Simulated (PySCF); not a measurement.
# Sulfur: the same states on changed settings, part 2 of 2

Aim: see what changed settings do to total energies and their difference. The change: initial guess atom, at most 8 SCF cycles, unsound on purpose. A sound run of the same states serves as the yardstick.

PySCF 2.14.0; changed: initial guess atom, at most 8 SCF cycles, unsound on purpose. The scripts are equivalent inputs of a driver's runs.

## Step 3: Changed run, S²⁺, method by method

Level: UHF.

input.py

```python
from pyscf import gto, scf, dft, mp, cc
import basis_set_exchange as bse
mol = gto.M(atom="S 0 0 0", charge=2, spin=2, symmetry="D2h",
            basis=gto.basis.parse(bse.get_basis("Sapporo-DZP-2012", elements=["S"], fmt="nwchem", header=False)),
            nucmod="G")
mf = scf.UHF(mol).sfx2c1e()
mf.irrep_nelec = {'Ag': (3, 3), 'B1u': (2, 1), 'B2u': (2, 1), 'B3u': (1, 1)}
mf.init_guess = "atom"
mf.max_cycle = 8
mf.kernel()
```

The program printed:

```text
damping factor = 0
level_shift factor = 0
DIIS = <class 'pyscf.scf.diis.CDIIS'>
diis_start_cycle = 1
diis_space = 10
diis_damp = 0
SCF conv_tol = 1e-09
SCF conv_tol_grad = None
number electrons alpha = 8  beta = 6
irrep_nelec {'Ag': (3, 3), 'B1g': (0, 0), 'B2g': (0, 0), 'B3g': (0, 0), 'B1u': (2, 1), 'B2u': (2, 1), 'B3u': (1, 1)}
alpha HOMO (B1u) = -0.306126232009969  LUMO (B3u) = -0.30612623201217

WARN: HOMO -0.306126232009969 >= LUMO -0.30612623201217

cycle= 1 E= -397.131235289922  delta_E= 0.99  |g|= 0.374  |ddm|= 1.08
alpha HOMO (B2u) = -1.32473585365005  LUMO (B3u) = -0.923514906761419
  HOMO = -1.32473585365  LUMO = -0.923514906761  gap/eV = 10.91778
cycle= 2 E= -397.252914426581  delta_E= -0.122  |g|= 0.0976  |ddm|= 0.745
alpha HOMO (B2u) = -1.27776357059712  LUMO (B3u) = -0.825959957813346
  HOMO = -1.2777635706  LUMO = -0.825959957813  gap/eV = 12.29420
cycle= 3 E= -397.257483740121  delta_E= -0.00457  |g|= 0.022  |ddm|= 0.135
alpha HOMO (B2u) = -1.27520490553721  LUMO (B3u) = -0.81398835243205
  HOMO = -1.27520490554  LUMO = -0.813988352432  gap/eV = 12.55034
cycle= 4 E= -397.257850392307  delta_E= -0.000367  |g|= 0.00534  |ddm|= 0.0392
alpha HOMO (B2u) = -1.27666952287989  LUMO (B3u) = -0.813663071393718
  HOMO = -1.27666952288  LUMO = -0.813663071394  gap/eV = 12.59905
cycle= 5 E= -397.257878802332  delta_E= -2.84e-05  |g|= 0.000674  |ddm|= 0.012
alpha HOMO (B2u) = -1.27688322780792  LUMO (B3u) = -0.813479685486277
  HOMO = -1.27688322781  LUMO = -0.813479685486  gap/eV = 12.60985
cycle= 6 E= -397.257879207276  delta_E= -4.05e-07  |g|= 7.23e-05  |ddm|= 0.0012
alpha HOMO (B2u) = -1.27688000085654  LUMO (B3u) = -0.81346184711477
  HOMO = -1.27688000086  LUMO = -0.813461847115  gap/eV = 12.61025
cycle= 7 E= -397.257879211814  delta_E= -4.54e-09  |g|= 9.16e-06  |ddm|= 0.000117
alpha HOMO (B2u) = -1.27688082377815  LUMO (B3u) = -0.813460480810818
  HOMO = -1.27688082378  LUMO = -0.813460480811  gap/eV = 12.61031
cycle= 8 E= -397.257879211893  delta_E= -7.84e-11  |g|= 8.41e-07  |ddm|= 2.06e-05
converged SCF energy = -397.257879211893  <S^2> = 2.0111386  2S+1 = 3.0074166
```

Time after the integrals: 0.07 s (1 thread of Intel Xeon 6975P-C, shared host).

Orbital energies by shell (radii are means over both spins):

| shell | electrons | mean orbital energy (eV) | spread (eV) | rms radius (bohr) |
| --- | --- | --- | --- | --- |
| 1s α | 1 | -2538.4 | 0 | 0.113 |
| 1s β | 1 | -2537.7 | 0 | 0.113 |
| 2s α | 1 | -272.71 | 0 | 0.516 |
| 2s β | 1 | -272.10 | 0 | 0.516 |
| 2p α | 3 | -208.60 | 0.573 | 0.490 |
| 2p β | 3 | -207.44 | 0.719 | 0.490 |
| 3s α | 1 | -48.710 | 0 | 1.71 |
| 3s β | 1 | -42.120 | 0 | 1.71 |
| 3p α | 2 | -34.746 | 0 | 1.91 |

⟨S²⟩ = 2.011, ⟨L²⟩ = 2.03.

Level: TPSS.

input.py, as changed from the run before:

```diff
@@ -5,3 +5,3 @@
             nucmod="G")
-mf = scf.UHF(mol).sfx2c1e()
+mf = dft.UKS(mol, xc="TPSS").sfx2c1e()
 mf.irrep_nelec = {'Ag': (3, 3), 'B1u': (2, 1), 'B2u': (2, 1), 'B3u': (1, 1)}
```

The program printed:

```text
damping factor = 0
level_shift factor = 0
DIIS = <class 'pyscf.scf.diis.CDIIS'>
diis_start_cycle = 1
diis_space = 10
diis_damp = 0
SCF conv_tol = 1e-09
SCF conv_tol_grad = None
number electrons alpha = 8  beta = 6
irrep_nelec {'Ag': (3, 3), 'B1g': (0, 0), 'B2g': (0, 0), 'B3g': (0, 0), 'B1u': (2, 1), 'B2u': (2, 1), 'B3u': (1, 1)}
XC functionals = TPSS
    J. Tao, J. P. Perdew, V. N. Staroverov, and G. E. Scuseria.,  Phys. Rev. Lett. 91, 146401 (2003)
    J. P. Perdew, J. Tao, V. N. Staroverov, and G. E. Scuseria.,  J. Chem. Phys. 120, 6898 (2004)
    J. Tao, J. P. Perdew, V. N. Staroverov, and G. E. Scuseria.,  Phys. Rev. Lett. 91, 146401 (2003)
    J. P. Perdew, J. Tao, V. N. Staroverov, and G. E. Scuseria.,  J. Chem. Phys. 120, 6898 (2004)
alpha HOMO (B1u) = -0.289153413992844  LUMO (B3u) = -0.28915341399501

WARN: HOMO -0.289153413992844 >= LUMO -0.28915341399501

cycle= 1 E= -397.743431761407  delta_E= 1.27  |g|= 0.307  |ddm|= 1.13
alpha HOMO (B2u) = -1.1579733195483  LUMO (B3u) = -1.13873237889042
  HOMO = -1.15797331955  LUMO = -1.13873237889  gap/eV = 0.52357
cycle= 2 E= -397.820119135081  delta_E= -0.0767  |g|= 0.129  |ddm|= 0.849
alpha HOMO (B2u) = -1.08609020884707  LUMO (B3u) = -1.06427997183567
  HOMO = -1.08609020885  LUMO = -1.06427997184  gap/eV = 0.59349
cycle= 3 E= -397.823234393739  delta_E= -0.00312  |g|= 0.016  |ddm|= 0.115
alpha HOMO (B2u) = -1.07597933441338  LUMO (B3u) = -1.05248476086722
  HOMO = -1.07597933441  LUMO = -1.05248476087  gap/eV = 0.63932
cycle= 4 E= -397.823280002798  delta_E= -4.56e-05  |g|= 0.00114  |ddm|= 0.0145
alpha HOMO (B2u) = -1.07592954763018  LUMO (B3u) = -1.05177484082427
  HOMO = -1.07592954763  LUMO = -1.05177484082  gap/eV = 0.65728
cycle= 5 E= -397.823280931099  delta_E= -9.28e-07  |g|= 0.000129  |ddm|= 0.00135
alpha HOMO (B2u) = -1.07600491991047  LUMO (B3u) = -1.05173704086638
  HOMO = -1.07600491991  LUMO = -1.05173704087  gap/eV = 0.66036
cycle= 6 E= -397.823280948569  delta_E= -1.75e-08  |g|= 4.07e-06  |ddm|= 0.000194
alpha HOMO (B2u) = -1.07600453968883  LUMO (B3u) = -1.05173393939961
  HOMO = -1.07600453969  LUMO = -1.0517339394  gap/eV = 0.66044
cycle= 7 E= -397.823280948578  delta_E= -9.09e-12  |g|= 6.97e-08  |ddm|= 4.8e-06
converged SCF energy = -397.823280948578  <S^2> = 2.0039832  2S+1 = 3.0026543
```

It took 0.23 s on 1 thread of Intel Xeon 6975P-C, shared host, the integrals not counted.

Level: MN15.

input.py, as changed from the run before:

```diff
@@ -5,3 +5,3 @@
             nucmod="G")
-mf = dft.UKS(mol, xc="TPSS").sfx2c1e()
+mf = dft.UKS(mol, xc="MN15").sfx2c1e()
 mf.irrep_nelec = {'Ag': (3, 3), 'B1u': (2, 1), 'B2u': (2, 1), 'B3u': (1, 1)}
```

The program printed:

```text
damping factor = 0
level_shift factor = 0
DIIS = <class 'pyscf.scf.diis.CDIIS'>
diis_start_cycle = 1
diis_space = 10
diis_damp = 0
SCF conv_tol = 1e-09
SCF conv_tol_grad = None
number electrons alpha = 8  beta = 6
irrep_nelec {'Ag': (3, 3), 'B1g': (0, 0), 'B2g': (0, 0), 'B3g': (0, 0), 'B1u': (2, 1), 'B2u': (2, 1), 'B3u': (1, 1)}
XC functionals = MN15
    H. S. Yu, X. He, S. L. Li, and D. G. Truhlar.,  Chem. Sci. 7, 5032-5051 (2016)
    H. S. Yu, X. He, S. L. Li, and D. G. Truhlar.,  Chem. Sci. 7, 5032-5051 (2016)
alpha HOMO (B1u) = -0.310702660055899  LUMO (B3u) = -0.310702660058087

WARN: HOMO -0.310702660055899 >= LUMO -0.310702660058087

cycle= 1 E= -397.608220774594  delta_E= 1.16  |g|= 0.32  |ddm|= 1.12
alpha HOMO (B2u) = -1.223577007425  LUMO (B3u) = -1.07557241934971
  HOMO = -1.22357700743  LUMO = -1.07557241935  gap/eV = 4.02741
cycle= 2 E= -397.698390107094  delta_E= -0.0902  |g|= 0.0988  |ddm|= 0.802
alpha HOMO (B2u) = -1.15316812168644  LUMO (B3u) = -0.989824998315195
  HOMO = -1.15316812169  LUMO = -0.989824998315  gap/eV = 4.44479
cycle= 3 E= -397.699507004927  delta_E= -0.00112  |g|= 0.0241  |ddm|= 0.0524
alpha HOMO (B2u) = -1.14809468659984  LUMO (B3u) = -0.981697643523759
  HOMO = -1.1480946866  LUMO = -0.981697643524  gap/eV = 4.52789
cycle= 4 E= -397.699565005285  delta_E= -5.8e-05  |g|= 0.00202  |ddm|= 0.00993
alpha HOMO (B2u) = -1.14797424790314  LUMO (B3u) = -0.980586548566583
  HOMO = -1.1479742479  LUMO = -0.980586548567  gap/eV = 4.55485
cycle= 5 E= -397.699569025503  delta_E= -4.02e-06  |g|= 0.000371  |ddm|= 0.00364
alpha HOMO (B2u) = -1.14808523064643  LUMO (B3u) = -0.980507128401962
  HOMO = -1.14808523065  LUMO = -0.980507128402  gap/eV = 4.56003
cycle= 6 E= -397.699569179429  delta_E= -1.54e-07  |g|= 2.63e-05  |ddm|= 0.000643
alpha HOMO (B2u) = -1.14808448379348  LUMO (B3u) = -0.980496354038438
  HOMO = -1.14808448379  LUMO = -0.980496354038  gap/eV = 4.56031
cycle= 7 E= -397.699569180194  delta_E= -7.65e-10  |g|= 1.49e-06  |ddm|= 5.4e-05
converged SCF energy = -397.699569180194  <S^2> = 2.0025008  2S+1 = 3.0016668
```

Time after the integrals: 0.23 s (1 thread of Intel Xeon 6975P-C, shared host).

Level: MP2 (valence).

input.py, as changed from the run before:

```diff
@@ -5,3 +5,3 @@
             nucmod="G")
-mf = dft.UKS(mol, xc="MN15").sfx2c1e()
+mf = scf.UHF(mol).sfx2c1e()
 mf.irrep_nelec = {'Ag': (3, 3), 'B1u': (2, 1), 'B2u': (2, 1), 'B3u': (1, 1)}
@@ -10 +10,2 @@
 mf.kernel()
+mp.UMP2(mf, frozen=5).kernel()
```

The driver printed no log here.

Time after the integrals: 0.01 s (1 thread of Intel Xeon 6975P-C, shared host).

With 4 electrons correlated, the MP2 correlation energy is -0.05291 hartree (-0.00864 same spin, -0.04427 opposite spin); the SCS form gives -0.05601. Largest pairs of shells: 3s-3p -0.0326, 3s-3s -0.0146, 3p-3p -0.0058.

Level: CCSD(T) (valence).

input.py, as changed from the run before:

```diff
@@ -10,2 +10,3 @@
 mf.kernel()
-mp.UMP2(mf, frozen=5).kernel()
+mycc = cc.CCSD(mf, frozen=5).run()
+mycc.ccsd_t()
```

The program printed:

```text
CC2 = 0
CCSD nocc = (np.int64(3), np.int64(1)), nmo = (22, 22)
frozen orbitals [[0, 1, 2, 3, 4], [0, 1, 2, 3, 4]]
max_cycle = 100
direct = 0
conv_tol = 1e-08
conv_tol_normt = 1e-06
diis_space = 8
diis_start_cycle = 0
Init t2, MP2 energy = -0.0529081653321088
Init E_corr(UCCSD) = -0.0529081653324989
cycle = 1  E_corr(UCCSD) = -0.0683802518398166  dE = -0.0154720865  norm(t1,t2) = 0.052006
cycle = 2  E_corr(UCCSD) = -0.0732080336383154  dE = -0.0048277818  norm(t1,t2) = 0.0198981
cycle = 3  E_corr(UCCSD) = -0.0760647983126838  dE = -0.00285676467  norm(t1,t2) = 0.0088814
cycle = 4  E_corr(UCCSD) = -0.0760621818346337  dE = 2.61647805e-06  norm(t1,t2) = 0.00158575
cycle = 5  E_corr(UCCSD) = -0.0760863202334083  dE = -2.41383988e-05  norm(t1,t2) = 0.000233823
cycle = 6  E_corr(UCCSD) = -0.0760768164976816  dE = 9.50373573e-06  norm(t1,t2) = 3.64462e-05
cycle = 7  E_corr(UCCSD) = -0.0760804563015941  dE = -3.63980391e-06  norm(t1,t2) = 8.10075e-06
cycle = 8  E_corr(UCCSD) = -0.076079660629311  dE = 7.95672283e-07  norm(t1,t2) = 2.11424e-06
cycle = 9  E_corr(UCCSD) = -0.0760797235451592  dE = -6.29158482e-08  norm(t1,t2) = 2.41691e-07
cycle = 10  E_corr(UCCSD) = -0.0760797141076489  dE = 9.43751029e-09  norm(t1,t2) = 5.52656e-08
UCCSD converged
E(UCCSD) = -397.3339589260005  E_corr = -0.07607971410764891
UCCSD(T) correction = -0.000903185862006174
```

Time after the integrals: 0.09 s (1 thread of Intel Xeon 6975P-C, shared host).

CCSD correlation -0.07608 hartree, triples -0.00090; total -397.334862. T1 = 0.008, largest double amplitude 0.107.

## Step 4: What moved

| species | method | converged | energy less sound run (eV) |
| --- | --- | --- | --- |
| S⁺ | UHF | yes | -0.0000 |
| S⁺ | TPSS | yes | +0.0000 |
| S⁺ | MN15 | yes | -0.0000 |
| S⁺ | MP2 (valence) | yes | -0.0000 |
| S⁺ | CCSD(T) (valence) | yes | +0.0000 |
| S²⁺ | UHF | yes | -0.0000 |
| S²⁺ | TPSS | yes | +0.0000 |
| S²⁺ | MN15 | yes | +0.0000 |
| S²⁺ | MP2 (valence) | yes | -0.0000 |
| S²⁺ | CCSD(T) (valence) | yes | -0.0000 |

Ionisation energy of S⁺:

| method | sound run (eV) | changed run (eV) | shift (eV) |
| --- | --- | --- | --- |
| UHF | 22.768 | 22.768 | -0.000 |
| TPSS | 23.420 | 23.420 | +0.000 |
| MN15 | 23.422 | 23.422 | +0.000 |
| MP2 | 23.248 | 23.248 | -0.000 |
| SCS-MP2 | 23.089 | 23.089 | -0.000 |
| CCSD | 23.177 | 23.177 | -0.000 |
| CCSD(T) | 23.182 | 23.182 | -0.000 |

## Step 5: Results

What follows sums up all 2 parts.

```
                                 quantity                                     value
                                   change  initial guess atom, at most 8 SCF cycles
                           runs converged                                  10 of 10
largest shift of a converged total energy                                  0.000 eV
   largest shift of the ionisation energy                       -0.000 eV (SCS-MP2)
```

In words: The difference hardly moves. 
